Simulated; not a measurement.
# InSb: a line through an energy map, part 2 of 2

How does the energy of InSb (Pmm2, No. 25; 2 atoms in the cell) vary with volume per atom at fixed shape, at shift of Sb2 along [0 0 1] = 0.00 Å?

DFT PBE, scalar-relativistic, plane waves, PAW.

### Step 7. Point (0.00 Å, 31.36 Å³)

input.yaml

```yaml
crystal:
  lattice:
    - [3.1448908357, 0.0, 0.0]
    - [0.0, 6.3426406644, 0.0]
    - [0.0, 0.0, 3.1448476049]
  atoms:
    - { symbol: In, position: [0.0, 0.0, 0.1241832772] }
    - { symbol: Sb, position: [0.0, 0.5, 0.1258167228] }
basis:
  ecutwfc: 420
kpoints:
  mp_grid: { grid: [14, 8, 14] }
hamiltonian:
  xc: pbe
  pseudopotentials: { kind: paw, paw: { folder: soft_1 } }
scf:
  occupations: { method: gaussian, width: 0.15 }
output:
  forces: true
  stress: true
  eigenvalues: true
```

Launch:

```console
$ dft run input.yaml --threads 2 --pin off --max-ram 4096MiB --backend cpu --events-out ev --progress --plain --runs-dir out
```

Log, cut to the lines that bear on the results:

```text
[...]
SCF converged after 8 iterations
Free energy (F): -12082.337324 eV
[...]
E sigma→0 (E₀):  -12082.330664 eV
Entropy (-TS):   -0.013319 eV (-6.660 meV/atom)
Fermi energy:    8.600473 eV
[...]
--- Forces (eV/Å), atoms counted from 1 ---
  atom   1  In     0.00000000     0.00000000     0.00031774
  atom   2  Sb     0.00000000     0.00000000    -0.00031780
[...]
--- Stress (GPa, compression-positive) ---
       -2.023436       0.000000       0.000000
        0.000000      -1.841117       0.000000
        0.000000       0.000000      -2.023032
  P = ⅓ Tr σ = -1.9625 GPa (-19.625 kbar)
--- Band table (eV; the first three rows and the last of 320) ---
  k-point 0: bands = ["-20.4410", "-20.3251", "-20.2899", "-20.2712", "-20.2712", "-6.2540", "-6.0523", "-5.7620", "-5.7620", "-5.6956", "-2.5526", "1.9645", "4.3954", "12.5526", "12.5530", "13.5282", "16.4624", "16.9019"]
[...]
```

It took 17 s on 2 threads of Arm Neoverse V1, shared host; peak memory 0.61 GiB.

On the map this point reads 10.2 meV/atom.

### Step 8. Variant: dispersion d4, preconditioner kerker, eigensolver.kind davidson, ecutwfc left out

Changes to input.yaml since step 7:

```diff
@@ -8,4 +8,2 @@
     - { symbol: Sb, position: [0.0, 0.5, 0.1258167228] }
-basis:
-  ecutwfc: 420
 kpoints:
@@ -15,7 +13,10 @@
   pseudopotentials: { kind: paw, paw: { folder: soft_1 } }
+  dispersion: d4
 scf:
   occupations: { method: gaussian, width: 0.15 }
+  mixing: { preconditioner: kerker }
+  eigensolver: { kind: davidson }
 output:
   forces: true
+  eigenvalues: true
   stress: true
-  eigenvalues: true
```

Launch:

```console
$ dft run input.yaml --threads 2 --pin off --max-ram 4096MiB --backend cpu --events-out ev --progress --plain --runs-dir out
```

Log, cut to the lines that bear on the results:

```text
Warning: RAYON_NUM_THREADS=2 ignored (pool sized by the plan → 2); use --threads N
[...]
[... 4 set-up lines as earlier in the session ...]
[...]
Crystal: 2 atoms, lattice volume = 62.730 Å³
Basis set: ecut = 420 eV, 1229 PW (Γ), exchange–correlation on 48×90×48 points (8 copies of the dense FFT grid, shifted against one another)
Bands: 18, of which v1, the nominal top of the filled ones, is band 14 counted from 1 (13 counted from 0)
[... 1 set-up line as earlier in the session ...]
Space group: Pmm2 (ITA 25), of the structure as read, at distance tolerance 4.0e-5 Å
k-points: 320 of 1568 (time reversal used)
[...]
SCF iter   1: F=—  HF=-12083.391853 eV  |F-HF|=—  |Δ(HF+E_count)|=         —  Δρ=2.12e-2  dr2=1.47e0  ethr=5.30e-3  ⟨swp⟩=4.9  Hψ=28493  notcnv=0
[...]
the search or the solves at the SCF's close seem to have found levels that the self-consistency loop had missed (the run counts 17). By its estimate they hold under 1e-12 electrons; where the run keeps them, the occupations were computed again with them
[...]
SCF converged after 8 iterations
Free energy (F): -12083.127614 eV
[...]
E sigma→0 (E₀):  -12083.120955 eV
Entropy (-TS):   -0.013319 eV (-6.660 meV/atom)
Fermi energy:    8.600477 eV
[...]
--- Forces (eV/Å), atoms counted from 1 ---
  atom   1  In     0.00000000     0.00000000     0.00033680
  atom   2  Sb     0.00000000     0.00000000    -0.00033683
[...]
--- Stress (GPa, compression-positive) ---
       -3.984273       0.000000       0.000000
        0.000000      -3.775665       0.000000
        0.000000       0.000000      -3.983859
  P = ⅓ Tr σ = -3.9146 GPa (-39.146 kbar)
--- Band table (eV; the first three rows and the last of 320) ---
  k-point 0: bands = ["-20.4408", "-20.3249", "-20.2897", "-20.2709", "-20.2709", "-6.2540", "-6.0523", "-5.7621", "-5.7620", "-5.6957", "-2.5526", "1.9645", "4.3954", "12.5526", "12.5530", "13.5282", "16.4624", "16.9019"]
[...]
```

Run time: 28 s. Hardware: 2 threads of Arm Neoverse V1, shared host; peak memory 0.47 GiB.

```csv
run,ending,energy change,pressure (GPa),gap (eV),force (eV/Å),cycles,time
step 7,converged,0,-2.0,0.00,0.00,8,17 s
variant,converged,-395.1 meV/atom (offset of the dispersion model),-3.9,0.00,0.00,8,28 s
```

Changing the dispersion term, mixing and solver moves the energy by -395.1 meV/atom, and the pressure goes from -2.0 to -3.9 GPa. Mixing only sets the path, so the shift comes from the other change. The dispersion term adds attraction between atoms and pulls the pressure down. Cost: 28 s against 17 s.

### Step 9. Point (0.00 Å, 32.16 Å³)

Changes to input.yaml since step 7:

```diff
@@ -2,5 +2,5 @@
   lattice:
-    - [3.1448908357, 0.0, 0.0]
-    - [0.0, 6.3426406644, 0.0]
-    - [0.0, 0.0, 3.1448476049]
+    - [3.1712074731, 0.0, 0.0]
+    - [0.0, 6.3957162664, 0.0]
+    - [0.0, 0.0, 3.1711638806]
   atoms:
@@ -21 +21,5 @@
   eigenvalues: true
+  write_density: true
+  write_potential: true
+  elf: true
+  volumetric_format: npy
```

Launch:

```console
$ dft run input.yaml --threads 2 --pin off --max-ram 4096MiB --backend cpu --events-out ev --progress --plain --runs-dir out
```

Log, cut to the lines that bear on the results:

```text
Warning: RAYON_NUM_THREADS=2 ignored (pool sized by the plan → 2); use --threads N
[...]
[... 4 set-up lines as earlier in the session ...]
[...]
Crystal: 2 atoms, lattice volume = 64.318 Å³
Basis set: ecut = 420 eV, 1245 PW (Γ), exchange–correlation on 48×90×48 points (8 copies of the dense FFT grid, shifted against one another)
Bands: 18, of which v1, the nominal top of the filled ones, is band 14 counted from 1 (13 counted from 0)
[... 2 set-up lines as earlier in the session ...]
k-points: 320 of 1568 (time reversal used)
[...]
SCF iter   1: F=—  HF=-12082.581298 eV  |F-HF|=—  |Δ(HF+E_count)|=         —  Δρ=2.10e-2  dr2=1.48e0  ethr=3.10e-3  ⟨swp⟩=5.7  Hψ=28943  notcnv=0
[...]
SCF iter   8: F=-12082.313993 eV  HF=-12082.313993 eV  |F-HF|=2.33e-9  |Δ(HF+E_count)|=   7.40e-8  Δρ=4.61e-6  dr2=1.77e-8  ethr=3.57e-10  ⟨swp⟩=11.3  Hψ=45795  notcnv=0
[...]
SCF converged after 8 iterations
Free energy (F): -12082.313993 eV
[...]
E sigma→0 (E₀):  -12082.307056 eV
Entropy (-TS):   -0.013875 eV (-6.937 meV/atom)
Fermi energy:    8.276053 eV
[...]
--- Forces (eV/Å), atoms counted from 1 ---
  atom   1  In     0.00000000     0.00000000     0.00035748
  atom   2  Sb     0.00000000     0.00000000    -0.00035758
[...]
--- Stress (GPa, compression-positive) ---
       -2.809436       0.000000       0.000000
        0.000000      -2.550891       0.000000
        0.000000       0.000000      -2.809098
  P = ⅓ Tr σ = -2.7231 GPa (-27.231 kbar)
--- Band table (eV; the first three rows and the last of 320) ---
  k-point 0: bands = ["-20.7393", "-20.6289", "-20.6014", "-20.5809", "-20.5809", "-6.5446", "-6.3493", "-6.0811", "-6.0811", "-6.0216", "-2.7317", "1.7137", "4.2004", "12.1318", "12.1322", "13.1144", "16.0759", "16.4841"]
[...]
```

It took 26 s on 2 threads of Arm Neoverse V1, shared host; peak memory 0.61 GiB.

Density in a lattice plane of the grid's cell (edges 6.40 and 3.17 Å, at 0.000 of the third edge), which holds In and Sb.

Ten even steps from ' ' (0.05 e/Å³) to '@' (14.81 e/Å³):
```
....                  ......                  ..
                                                
                                                
                                                
                                                
                                                
::::..              ..::--::..              ..::
++==::              ::**%%**::              ::==
**++::              --##@@##--              ::++
==--..              ..==++==..              ..--
```
Columns run along the first of these edges and rows up along the second, over one cell in 24 and 10 even steps from the bottom left corner. Atoms in the plane (fractional): In at (0.00, 0.12), Sb at (0.50, 0.13).

ELF in the same plane.

Ten even steps from ' ' (0.01) to '@' (0.58):
```
----========**%%@@##**++==++**##@@%%**========--
==========----++##%%##########%%##++----========
++++++==--::::--++**%%%%%%%%%%**++--::::--==++++
++++++==--....::==**##%%%%%%##**==::....--==++++
========--::::==**%%%%%%%%%%%%%%**==::::--======
============++##%%%%##******##%%%%##++==========
..::======++**@@@@##++--::--++##@@@@**++======::
    ::====++##@@%%**::      ::**%%@@##++====::  
    ..====++%%@@%%**::  ..  ::**%%@@%%++====..  
    --====++##@@%%**==..  ..==**%%@@##++====--  
```
Columns run along the first of these edges and rows up along the second, over one cell in 24 and 10 even steps from the bottom left corner. Atoms in the plane (fractional): In at (0.00, 0.12), Sb at (0.50, 0.13).

Both are smooth fields of the valence electrons: close to the nuclei they are not physical.

Outside the cores ELF peaks at 0.60 on the Sb–In line, 1.4 Å from Sb; 0.52 on the Sb–Sb line, 1.4 Å from Sb.

Energy on the map's scale: 21.9 meV/atom.

### Step 10. The line in numbers

What follows sums up all 2 parts.

```
volume per atom at fixed shape (Å³)  step  energy (meV/atom)  slope (meV/atom per Å³)  pressure (GPa)
                              27.39     3               30.3                    −27.6             4.4
                              28.19     4               12.8                    −16.9             2.7
                              28.98     5                3.0                     −7.8             1.3
                              29.78     –                0.0                      0.0             0.0
                              30.57     6                2.7                      6.6            −1.1
                              31.36     7               10.2                     12.2            −2.0
                              32.16     9               21.9                     17.0            −2.7
```

Energies count from the relaxed crystal. Rows without a step come from runs not printed here or follow by symmetry. Slopes come from the forces (and the stress, where the cell changes), not from differences of energies.

```csv
run,outcome
"step 8, run with dispersion d4, preconditioner kerker, eigensolver.kind davidson, ecutwfc left out (against step 7)",-395.1 meV/atom; the pressure goes from -2.0 to -3.9 GPa
```

Of the points computed the energy is lowest at 29.78 Å³, 0.0 meV/atom from the zero. A fit to energies and slopes at the lowest point and its two neighbours puts the minimum at 29.781 Å³, with a curvature of about 9 meV/atom per (Å³)². V·d²E/dV² there is about 43 GPa, a bulk modulus under this line's constraint. The highest point computed, at 27.39 Å³, lies 30.3 meV/atom above the lowest. This is one cut through a surface in two coordinates; it holds the lowest point sampled, which need not be a minimum. A rigid map gives upper bounds: relaxing the other coordinates can only lower a point. Spin-orbit coupling is left out for Sb.
